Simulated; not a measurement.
# Zr: a line through an energy map, part 2 of 2

Aim: follow the energy of Zr (Im-3m, No. 229; 1 atom in the cell) along one coordinate, strain +e along z and -e/2 along x and y, with the other held at strain +e along x and -e along y = −15 %.

DFT PBE, scalar-relativistic, plane waves, PAW. The steps go on from the part before.

## (7) Grid point (−15 %, 0.00 %)

input.yaml

```yaml
crystal:
  lattice:
    - [-1.5191888295, 2.0553731223, 1.7872809759]
    - [1.5191888295, -2.0553731223, 1.7872809759]
    - [1.5191888295, 2.0553731223, -1.7872809759]
  atoms:
    - { symbol: Zr, position: [0.0, 0.0, 0.0] }
basis:
  ecutwfc: 420
kpoints:
  mp_grid: { grid: [18, 18, 18] }
hamiltonian:
  xc: pbe
scf:
  occupations: { method: gaussian, width: 0.15 }
output:
  forces: true
  stress: true
  eigenvalues: true
```

On the command line:

```bash
$ dft run input.yaml --threads 1 --pin off --max-ram 2048MiB --backend cpu --events-out ev --progress --plain --runs-dir out
```

The log of the run, shortened:

```text
Warning: RAYON_NUM_THREADS=1 ignored (pool sized by the plan → 1); use --threads N
[...]
Pseudopotentials: kind: paw
Pseudopotential: Zr, paw, valence charge 12, recommended cutoff 420 eV (normal), Zr.paw
Functional definition: PBE
[...]
Crystal: 1 atoms, lattice volume = 22.323 Å³
Basis set: ecut = 420 eV, 431 PW (Γ), exchange–correlation on 48×48×48 points (8 copies of the dense FFT grid, shifted against one another)
Bands: 10, of which v1, the nominal top of the filled ones, is band 6 counted from 1 (5 counted from 0)
Symmetry: 8 space group operations
Space group: Immm (ITA 71), of the structure as read, at distance tolerance 2.8e-5 Å
k-points: 865 of 5832
[...]
SCF iter   1: F=—  HF=-4183.763200 eV  |F-HF|=—  |Δ(HF+E_count)|=         —  Δρ=3.37e-3  dr2=1.61e-3  ethr=1.77e-3  ⟨swp⟩=5.0  Hψ=48649  notcnv=0
[...]
SCF iter   6: F=-4183.762746 eV  HF=-4183.762746 eV  |F-HF|=1.06e-10  |Δ(HF+E_count)|=  2.80e-10  Δρ=1.96e-6  dr2=2.68e-10  ethr=2.05e-10  ⟨swp⟩=1.6  Hψ=27057  notcnv=0
[...]
SCF converged after 6 iterations
Free energy (F): -4183.762746 eV
[...]
E sigma→0 (E₀):  -4183.755356 eV
Entropy (-TS):   -0.014780 eV (-14.780 meV/atom)
Fermi energy:    14.475982 eV
[...]
--- Forces (eV/Å), atoms counted from 1 ---
  atom   1  Zr     0.00000000     0.00000000     0.00000000
[...]
--- Stress (GPa, compression-positive) ---
        5.693765       0.000000       0.000000
        0.000000       0.789467       0.000000
        0.000000       0.000000       2.063093
  P = ⅓ Tr σ = 2.8488 GPa (28.488 kbar)
--- Band table (eV; the first three rows and the last of 865) ---
  k-point 0: bands = ["-34.0088", "-11.5143", "-11.4736", "-11.3578", "9.0051", "14.3416", "15.8990", "16.4523", "17.4089", "19.1322"]
[...]
```

It took 8.8 s on 1 thread of Arm Neoverse V2, shared host; peak memory 0.47 GiB.

On the map this point reads −0.8 meV/atom.

## (8) The run at (−15 %, 2.33 %)

input.yaml

```yaml
crystal:
  lattice:
    - [-1.4983670061, 2.0345512989, 1.8289246226]
    - [1.4983670061, -2.0345512989, 1.8289246226]
    - [1.4983670061, 2.0345512989, -1.8289246226]
  atoms:
    - { symbol: Zr, position: [0.0, 0.0, 0.0] }
basis:
  ecutwfc: 420
kpoints:
  mp_grid: { grid: [18, 18, 18] }
hamiltonian:
  xc: pbe
scf:
  occupations: { method: gaussian, width: 0.15 }
output:
  forces: true
  stress: true
  eigenvalues: true
  write_density: true
  write_potential: true
  elf: true
  volumetric_format: npy
```

On the command line:

```bash
$ dft run input.yaml --threads 1 --pin off --max-ram 2048MiB --backend cpu --events-out ev --progress --plain --runs-dir out
```

The log of the run, shortened:

```text
Warning: RAYON_NUM_THREADS=1 ignored (pool sized by the plan → 1); use --threads N
[...]
[... 3 set-up lines as earlier in the session ...]
[...]
Crystal: 1 atoms, lattice volume = 22.302 Å³
Basis set: ecut = 420 eV, 417 PW (Γ), exchange–correlation on 48×48×48 points (8 copies of the dense FFT grid, shifted against one another)
Bands: 10, of which v1, the nominal top of the filled ones, is band 6 counted from 1 (5 counted from 0)
[... 2 set-up lines as earlier in the session ...]
k-points: 865 of 5832
[...]
SCF iter   1: F=—  HF=-4183.757200 eV  |F-HF|=—  |Δ(HF+E_count)|=         —  Δρ=3.74e-3  dr2=2.17e-3  ethr=1.77e-3  ⟨swp⟩=5.0  Hψ=48629  notcnv=0
[...]
SCF iter   6: F=-4183.756560 eV  HF=-4183.756560 eV  |F-HF|=1.00e-10  |Δ(HF+E_count)|=   6.45e-9  Δρ=2.08e-6  dr2=3.07e-10  ethr=9.96e-11  ⟨swp⟩=4.9  Hψ=41607  notcnv=0
[...]
SCF converged after 6 iterations
Free energy (F): -4183.756560 eV
[...]
E sigma→0 (E₀):  -4183.750199 eV
Entropy (-TS):   -0.012722 eV (-12.722 meV/atom)
Fermi energy:    14.459374 eV
[...]
--- Forces (eV/Å), atoms counted from 1 ---
  atom   1  Zr     0.00000000     0.00000000     0.00000000
[...]
--- Stress (GPa, compression-positive) ---
        6.577870       0.000000       0.000000
        0.000000       0.155443       0.000000
        0.000000       0.000000       1.750162
  P = ⅓ Tr σ = 2.8278 GPa (28.278 kbar)
--- Band table (eV; the first three rows and the last of 865) ---
  k-point 0: bands = ["-33.9941", "-11.4975", "-11.4620", "-11.3103", "9.0289", "14.1770", "15.7635", "16.7295", "17.4316", "19.3086"]
[...]
```

Run time: 12 s. Hardware: 1 thread of Arm Neoverse V2, shared host; peak memory 0.46 GiB.

Axes a, b and c in the maps are those of this run's conventional cell (a, b, c = 2.997, 3.658, 4.069 Å).

Density in a lattice plane of the grid's cell (edges 3.00 and 4.07 Å, at 0.000 of the third edge), which holds Zr.

Values in e/Å³, 12 rows by 8 columns:
```
3.91 3.64 1.37 0.32 0.21 0.32 1.37 3.64
2.43 1.72 0.59 0.24 0.20 0.24 0.59 1.72
0.50 0.38 0.23 0.18 0.18 0.18 0.23 0.38
0.18 0.17 0.16 0.16 0.16 0.16 0.16 0.17
0.14 0.14 0.14 0.14 0.14 0.14 0.14 0.14
0.14 0.14 0.14 0.14 0.14 0.14 0.14 0.14
0.14 0.14 0.14 0.14 0.14 0.14 0.14 0.14
0.18 0.17 0.16 0.16 0.16 0.16 0.16 0.17
0.50 0.38 0.23 0.18 0.18 0.18 0.23 0.38
2.43 1.72 0.59 0.24 0.20 0.24 0.59 1.72
3.91 3.64 1.37 0.32 0.21 0.32 1.37 3.64
2.73 4.10 1.88 0.37 0.22 0.37 1.88 4.10
```
Columns run along the first of these edges and rows up along the second, over one cell in 8 and 12 even steps from the bottom left corner. Atoms in the plane (fractional): Zr at (0.00, 0.00).

ELF in the same plane.

Values, 12 rows by 8 columns:
```
0.51 0.75 0.66 0.20 0.24 0.20 0.66 0.76
0.75 0.68 0.35 0.23 0.39 0.23 0.35 0.68
0.27 0.19 0.16 0.35 0.54 0.35 0.16 0.19
0.16 0.18 0.29 0.47 0.55 0.47 0.29 0.18
0.43 0.44 0.45 0.47 0.47 0.47 0.45 0.44
0.62 0.59 0.51 0.45 0.42 0.45 0.51 0.59
0.43 0.44 0.45 0.47 0.47 0.47 0.45 0.44
0.16 0.18 0.29 0.47 0.55 0.47 0.29 0.18
0.27 0.19 0.16 0.35 0.54 0.35 0.16 0.19
0.75 0.68 0.35 0.23 0.39 0.23 0.35 0.68
0.51 0.76 0.66 0.20 0.24 0.20 0.66 0.75
0.00 0.60 0.74 0.21 0.19 0.21 0.74 0.60
```
Columns run along the first of these edges and rows up along the second, over one cell in 8 and 12 even steps from the bottom left corner. Atoms in the plane (fractional): Zr at (0.00, 0.00).

Both are smooth fields of the valence electrons: close to the nuclei they are not physical.

Outside the cores ELF peaks at 0.62 between the atoms, 2.0 Å from Zr.

Energy on the map's scale: 5.4 meV/atom.

## (9) Point (−15 %, 4.67 %)

input.yaml

```yaml
crystal:
  lattice:
    - [-1.4774558187, 2.0136401115, 1.8707469975]
    - [1.4774558187, -2.0136401115, 1.8707469975]
    - [1.4774558187, 2.0136401115, -1.8707469975]
  atoms:
    - { symbol: Zr, position: [0.0, 0.0, 0.0] }
basis:
  ecutwfc: 420
kpoints:
  mp_grid: { grid: [18, 18, 18] }
hamiltonian:
  xc: pbe
scf:
  occupations: { method: gaussian, width: 0.15 }
output:
  forces: true
  stress: true
  eigenvalues: true
```

On the command line:

```bash
$ dft run input.yaml --threads 1 --pin off --max-ram 2048MiB --backend cpu --events-out ev --progress --plain --runs-dir out
```

The log of the run, shortened:

```text
Warning: RAYON_NUM_THREADS=1 ignored (pool sized by the plan → 1); use --threads N
[...]
[... 3 set-up lines as earlier in the session ...]
[...]
Crystal: 1 atoms, lattice volume = 22.262 Å³
Basis set: ecut = 420 eV, 421 PW (Γ), exchange–correlation on 48×48×48 points (8 copies of the dense FFT grid, shifted against one another)
Bands: 10, of which v1, the nominal top of the filled ones, is band 6 counted from 1 (5 counted from 0)
[... 2 set-up lines as earlier in the session ...]
k-points: 865 of 5832
[...]
SCF iter   1: F=—  HF=-4183.747755 eV  |F-HF|=—  |Δ(HF+E_count)|=         —  Δρ=3.83e-3  dr2=2.44e-3  ethr=1.77e-3  ⟨swp⟩=5.0  Hψ=48655  notcnv=0
[...]
SCF iter   6: F=-4183.747011 eV  HF=-4183.747011 eV  |F-HF|=1.04e-10  |Δ(HF+E_count)|=   6.91e-9  Δρ=2.01e-6  dr2=2.79e-10  ethr=1.18e-10  ⟨swp⟩=2.0  Hψ=26134  notcnv=0
[...]
SCF converged after 6 iterations
Free energy (F): -4183.747011 eV
[...]
E sigma→0 (E₀):  -4183.741826 eV
Entropy (-TS):   -0.010370 eV (-10.370 meV/atom)
Fermi energy:    14.465504 eV
[...]
--- Forces (eV/Å), atoms counted from 1 ---
  atom   1  Zr    -0.00000000     0.00000000     0.00000000
[...]
--- Stress (GPa, compression-positive) ---
        8.127905      -0.000000       0.000000
       -0.000000      -0.237942       0.000000
        0.000000       0.000000       1.135137
  P = ⅓ Tr σ = 3.0084 GPa (30.084 kbar)
--- Band table (eV; the first three rows and the last of 865) ---
  k-point 0: bands = ["-33.9689", "-11.4692", "-11.4417", "-11.2426", "9.0662", "14.0454", "15.6195", "17.0280", "17.4942", "19.4750"]
[...]
```

Run time: 8.8 s. Hardware: 1 thread of Arm Neoverse V2, shared host; peak memory 0.47 GiB.

On the map this point reads 15.0 meV/atom.

## (10) Point (−15 %, 7.00 %)

input.yaml

```yaml
crystal:
  lattice:
    - [-1.4566339954, 1.9928182881, 1.9123906442]
    - [1.4566339954, -1.9928182881, 1.9123906442]
    - [1.4566339954, 1.9928182881, -1.9123906442]
  atoms:
    - { symbol: Zr, position: [0.0, 0.0, 0.0] }
basis:
  ecutwfc: 420
kpoints:
  mp_grid: { grid: [18, 18, 18] }
hamiltonian:
  xc: pbe
scf:
  occupations: { method: gaussian, width: 0.15 }
output:
  forces: true
  stress: true
  eigenvalues: true
```

On the command line:

```bash
$ dft run input.yaml --threads 1 --pin off --max-ram 2048MiB --backend cpu --events-out ev --progress --plain --runs-dir out
```

The log of the run, shortened:

```text
[...]
SCF converged after 6 iterations
Free energy (F): -4183.731812 eV
[...]
E sigma→0 (E₀):  -4183.727410 eV
Entropy (-TS):   -0.008804 eV (-8.804 meV/atom)
Fermi energy:    14.495356 eV
[...]
--- Forces (eV/Å), atoms counted from 1 ---
  atom   1  Zr     0.00000000     0.00000000     0.00000000
[...]
--- Stress (GPa, compression-positive) ---
       10.243081       0.000000       0.000000
        0.000000      -0.411197       0.000000
        0.000000       0.000000       0.404086
  P = ⅓ Tr σ = 3.4120 GPa (34.120 kbar)
--- Band table (eV; the first three rows and the last of 865) ---
  k-point 0: bands = ["-33.9326", "-11.4291", "-11.4122", "-11.1541", "9.1163", "13.9477", "15.4754", "17.3458", "17.5962", "19.6208"]
[...]
```

Wall time 8.9 s (1 thread of Arm Neoverse V2, shared host); peak memory 0.47 GiB.

That is 30.2 meV/atom from the zero.

## (11) Results

The summary covers parts 1 to 2.

| strain +e along z and -e/2 along x and y (%) | step | energy (meV/atom) | slope (meV/atom per %) | pressure (GPa) |
| --- | --- | --- | --- | --- |
| −7.00 | 3 | −19.2 | 3.48 | 3.74 |
| −4.67 | 4 | −11.6 | 2.84 | 3.33 |
| −2.33 | 5 | −5.8 | 2.20 | 3.02 |
| 0.00 | 7 | −0.8 | 2.27 | 2.85 |
| 2.33 | 8 | 5.4 | 3.18 | 2.83 |
| 4.67 | 9 | 15.0 | 5.18 | 3.01 |
| 7.00 | 10 | 30.2 | 7.93 | 3.41 |

Energies count from the relaxed crystal. Slopes come from the forces (and the stress, where the cell changes), not from differences of energies.

```
                                                                  run                                                  outcome
step 6, run with ecutwfc 44.1 Ry, dispersion d3bjatm (against step 5)  -507.4 meV/atom; the pressure goes from 3.0 to -0.5 GPa
```

**Reading.** The energy is lowest at the end of the line, −7.00 %, so the minimum along this coordinate may lie outside the range. The highest point computed, at 7.00 %, lies 49.3 meV/atom above the lowest. This is one cut through a surface in two coordinates; the map's lowest point lies off it.
